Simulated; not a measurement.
**64-atom supercell of diamond Ge**

What do PBEsol, HSE06 and r²SCAN give for the perfect crystal in this cell, and at what cost?

Program: an electronic-structure code, PAW, plane waves. These are calculated values, not measurements.

## 1. Starting point

64 atoms (64 Ge); a = 11.351 Å, b = 11.351 Å, c = 11.351 Å, α = 90.00°, β = 90.00°, γ = 90.00°.

Steps to follow: (2) PBEsol single point at the Γ point alone, on 1 × data-centre GPU with 8 threads; (3) HSE06 single point at the Γ point alone, on 1 × data-centre GPU with 8 threads; (4) r²SCAN single point at the Γ point alone, on 1 × data-centre GPU with 8 threads.

## 2. PBEsol on the given atoms

Contents of in.yaml:

```yaml
crystal:
  lattice:
    - [11.351184, 0.000000, 0.000000]
    - [0.000000, 11.351184, 0.000000]
    - [0.000000, 0.000000, 11.351184]
  atoms:
    - { symbol: Ge, position: [0.000000, 0.000000, 0.000000] }
    - { symbol: Ge, position: [0.000000, 0.000000, 0.500000] }
    - { symbol: Ge, position: [0.000000, 0.500000, 0.000000] }
    - { symbol: Ge, position: [0.000000, 0.500000, 0.500000] }
    - { symbol: Ge, position: [0.500000, 0.000000, 0.000000] }
    - { symbol: Ge, position: [0.500000, 0.000000, 0.500000] }
    - { symbol: Ge, position: [0.500000, 0.500000, 0.000000] }
    - { symbol: Ge, position: [0.500000, 0.500000, 0.500000] }
    - { symbol: Ge, position: [0.125000, 0.125000, 0.125000] }
    - { symbol: Ge, position: [0.125000, 0.125000, 0.625000] }
    - { symbol: Ge, position: [0.125000, 0.625000, 0.125000] }
    - { symbol: Ge, position: [0.125000, 0.625000, 0.625000] }
    - { symbol: Ge, position: [0.625000, 0.125000, 0.125000] }
    - { symbol: Ge, position: [0.625000, 0.125000, 0.625000] }
    - { symbol: Ge, position: [0.625000, 0.625000, 0.125000] }
    - { symbol: Ge, position: [0.625000, 0.625000, 0.625000] }
    - { symbol: Ge, position: [0.250000, 0.250000, 0.000000] }
    - { symbol: Ge, position: [0.250000, 0.250000, 0.500000] }
    - { symbol: Ge, position: [0.250000, 0.750000, 0.000000] }
    - { symbol: Ge, position: [0.250000, 0.750000, 0.500000] }
    - { symbol: Ge, position: [0.750000, 0.250000, 0.000000] }
    - { symbol: Ge, position: [0.750000, 0.250000, 0.500000] }
    - { symbol: Ge, position: [0.750000, 0.750000, 0.000000] }
    - { symbol: Ge, position: [0.750000, 0.750000, 0.500000] }
    - { symbol: Ge, position: [0.375000, 0.375000, 0.125000] }
    - { symbol: Ge, position: [0.375000, 0.375000, 0.625000] }
    - { symbol: Ge, position: [0.375000, 0.875000, 0.125000] }
    - { symbol: Ge, position: [0.375000, 0.875000, 0.625000] }
    - { symbol: Ge, position: [0.875000, 0.375000, 0.125000] }
    - { symbol: Ge, position: [0.875000, 0.375000, 0.625000] }
    - { symbol: Ge, position: [0.875000, 0.875000, 0.125000] }
    - { symbol: Ge, position: [0.875000, 0.875000, 0.625000] }
    - { symbol: Ge, position: [0.250000, 0.000000, 0.250000] }
    - { symbol: Ge, position: [0.250000, 0.000000, 0.750000] }
    - { symbol: Ge, position: [0.250000, 0.500000, 0.250000] }
    - { symbol: Ge, position: [0.250000, 0.500000, 0.750000] }
    - { symbol: Ge, position: [0.750000, 0.000000, 0.250000] }
    - { symbol: Ge, position: [0.750000, 0.000000, 0.750000] }
    - { symbol: Ge, position: [0.750000, 0.500000, 0.250000] }
    - { symbol: Ge, position: [0.750000, 0.500000, 0.750000] }
    - { symbol: Ge, position: [0.375000, 0.125000, 0.375000] }
    - { symbol: Ge, position: [0.375000, 0.125000, 0.875000] }
    - { symbol: Ge, position: [0.375000, 0.625000, 0.375000] }
    - { symbol: Ge, position: [0.375000, 0.625000, 0.875000] }
    - { symbol: Ge, position: [0.875000, 0.125000, 0.375000] }
    - { symbol: Ge, position: [0.875000, 0.125000, 0.875000] }
    - { symbol: Ge, position: [0.875000, 0.625000, 0.375000] }
    - { symbol: Ge, position: [0.875000, 0.625000, 0.875000] }
    - { symbol: Ge, position: [0.000000, 0.250000, 0.250000] }
    - { symbol: Ge, position: [0.000000, 0.250000, 0.750000] }
    - { symbol: Ge, position: [0.000000, 0.750000, 0.250000] }
    - { symbol: Ge, position: [0.000000, 0.750000, 0.750000] }
    - { symbol: Ge, position: [0.500000, 0.250000, 0.250000] }
    - { symbol: Ge, position: [0.500000, 0.250000, 0.750000] }
    - { symbol: Ge, position: [0.500000, 0.750000, 0.250000] }
    - { symbol: Ge, position: [0.500000, 0.750000, 0.750000] }
    - { symbol: Ge, position: [0.125000, 0.375000, 0.375000] }
    - { symbol: Ge, position: [0.125000, 0.375000, 0.875000] }
    - { symbol: Ge, position: [0.125000, 0.875000, 0.375000] }
    - { symbol: Ge, position: [0.125000, 0.875000, 0.875000] }
    - { symbol: Ge, position: [0.625000, 0.375000, 0.375000] }
    - { symbol: Ge, position: [0.625000, 0.375000, 0.875000] }
    - { symbol: Ge, position: [0.625000, 0.875000, 0.375000] }
    - { symbol: Ge, position: [0.625000, 0.875000, 0.875000] }
kpoints:
  mp_grid: { grid: [1, 1, 1] }
hamiltonian:
  xc: pbesol
scf:
  occupations: { method: fermi_dirac, width: 0.01 }
output:
  forces: true
  eigenvalues: true
  stress: true
  populations: true
  eigenstates: { kpoints: [[0, 0, 0]], e_range: [-6.0, 6.0], localisation: true }
```

## 3. Single point with HSE06

Changes to in.yaml since step 2:

```diff
@@ -73,3 +73,3 @@
 hamiltonian:
-  xc: pbesol
+  xc: hse06
 scf:
@@ -79,3 +79,2 @@
   eigenvalues: true
-  stress: true
   populations: true
```

## 4. r²SCAN single point

Changes to in.yaml since step 3:

```diff
@@ -73,3 +73,3 @@
 hamiltonian:
-  xc: hse06
+  xc: r2scan
 scf:
```

What does the calculation give? Wanted: for each run, top filled to lowest empty; energy; pressure.

**Answer**, as computed:

```
 level         time  top filled to lowest empty (eV)  energy (eV/atom)  pressure (GPa)
PBEsol  4.2 s (GPU)                             none        -4253.3489            1.85
 HSE06   58 s (GPU)                             0.85        -4295.7277               -
r²SCAN  5.9 s (GPU)                             0.36        -4302.7713               -
```

At the same k points, r²SCAN gives a spacing 0.49 eV smaller than the 0.85 eV of HSE06. Measured gap of Ge64: 0.807 eV (direct; 300 K; “Electronic and optical properties of SixGe1-x-ySny alloys lattice-matched to Ge”, 2021, arxiv:2109.02782). HSE06 gives 0.85 eV (+5.5 %). 3 values of this kind are on record (0.666 to 0.807 eV); this one was drawn at random among those near their median. Other levels miss it by -55 % (r²SCAN). The calculated gaps hold no lattice vibrations or excitons. The price of HSE06 is about 14 times the time of PBEsol here. PBEsol leaves levels partly filled (a spacing under the smearing width does that too), while HSE06 opens a spacing of 0.85 eV. Spin–orbit coupling is left out, which matters for the band edges of the heavier elements here. With one k point the spacing samples only the states that fold onto it, so it can exceed the gap over the zone.

**Sources of the measured values.**

From “Electronic and optical properties of SixGe1-x-ySny alloys lattice-matched to Ge”, 2021, arxiv:2109.02782, for a bulk crystal of Ge64 at 300 K: band gap 0.807 eV (direct).
